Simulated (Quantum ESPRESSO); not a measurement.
Crystal: LiRh.

```xyz
2
Lattice="2.6523 0.0000 0.0000 -1.3262 2.2970 0.0000 0.0000 0.0000 4.3266" Properties=species:S:1:pos:R:3 pbc="T T T"
Rh    1.3262    0.7657    0.0000
Li    0.0000    0.0000    2.1633
```

The cell comes from a database or a generator and needn't be the stable form of this composition.

| Item | Value |
| --- | --- |
| Program | Quantum ESPRESSO 7.5 |
| Task | phonon dispersion |
| Functional | LDA |
| Potentials or basis | GBRV 1.5 LDA |
| Cutoff | 612 eV |
| Density cutoff | 4898 eV |
| k mesh | 8 × 8 × 4 |
| Occupations | cold, width 0.2 eV |
| Spin | no spin polarisation |
| Form of the LDA correlation | PZ81 |
| Mixing beta | 0.5 |
| Most SCF iterations | 120 |
| SCF threshold | 4e-10 Ry |
| q mesh | 2 × 2 × 2 |

The cell and the atoms were relaxed first, to 12.53 Å³/atom (a = 2.604 Å, b = 2.604 Å, c = 4.265 Å, α = 90.00°, β = 90.00°, γ = 120.00°), and the response was taken there.

What are the zero-point energy, and the vibrational entropy and heat capacity at 298.15 K?

Zero-point energy 47.2 meV/atom; entropy 3.12 k_B/atom (25.9 J/(K·mol of atoms)); Cv 2.59 k_B/atom, 86 % of the classical limit. These are harmonic values without the electrons' part.

Phonon frequencies at the corners of the path (cm⁻¹, interpolated; i marks imaginary ones):
```
point              frequencies
    Γ        0 0 0 180 180 445
    M  111 115 236 281 413 500
    K  122 196 200 408 424 426
    A    45 45 134 169 169 450
    L  121 124 223 273 424 476
    H  120 184 196 406 409 420
```

Harmonic thermodynamics per atom at this volume (zero-point energy 47.2 meV, Debye temperature from the second moment 534 K):
| T (K) | free energy (meV) | entropy (k_B) | heat capacity Cv (k_B) |
| --- | --- | --- | --- |
| 50 | 46.9 | 0.25 | 0.57 |
| 100 | 44.4 | 0.90 | 1.35 |
| 200 | 31.1 | 2.15 | 2.23 |
| 298.15 | 8.6 | 3.12 | 2.59 |
| 500 | -58.8 | 4.53 | 2.84 |
| 800 | -194.9 | 5.89 | 2.93 |

Phonon states per cell in windows of 25 cm⁻¹ (negative: imaginary):
```csv
from (cm⁻¹),total,Rh,Li
0,0.00,0.00,0.00
25,0.05,0.05,0.00
50,0.17,0.16,0.01
75,0.32,0.32,0.01
100,1.07,1.06,0.02
125,0.37,0.36,0.00
150,0.24,0.23,0.00
175,0.28,0.20,0.08
200,0.61,0.48,0.12
225,0.21,0.07,0.14
250,0.20,0.00,0.20
275,0.25,0.00,0.25
300,0.16,0.00,0.16
325,0.13,0.00,0.13
350,0.12,0.00,0.12
375,0.11,0.00,0.11
400,0.66,0.01,0.65
425,0.66,0.01,0.65
450,0.26,0.00,0.26
475,0.09,0.00,0.09
```

A q mesh this small can miss soft modes between its points.

Caveat: the k mesh is coarse (spacing up to 0.36 Å⁻¹), so the values aren't converged; the mesh is thin for the phonons of a metal; the q mesh is small, so phonon branches between its points and thermal values are rough.

A run of the Quantum ESPRESSO calculation behind this took 16 min (wall time) on one thread of Arm Neoverse V1. The host was shared with other jobs.
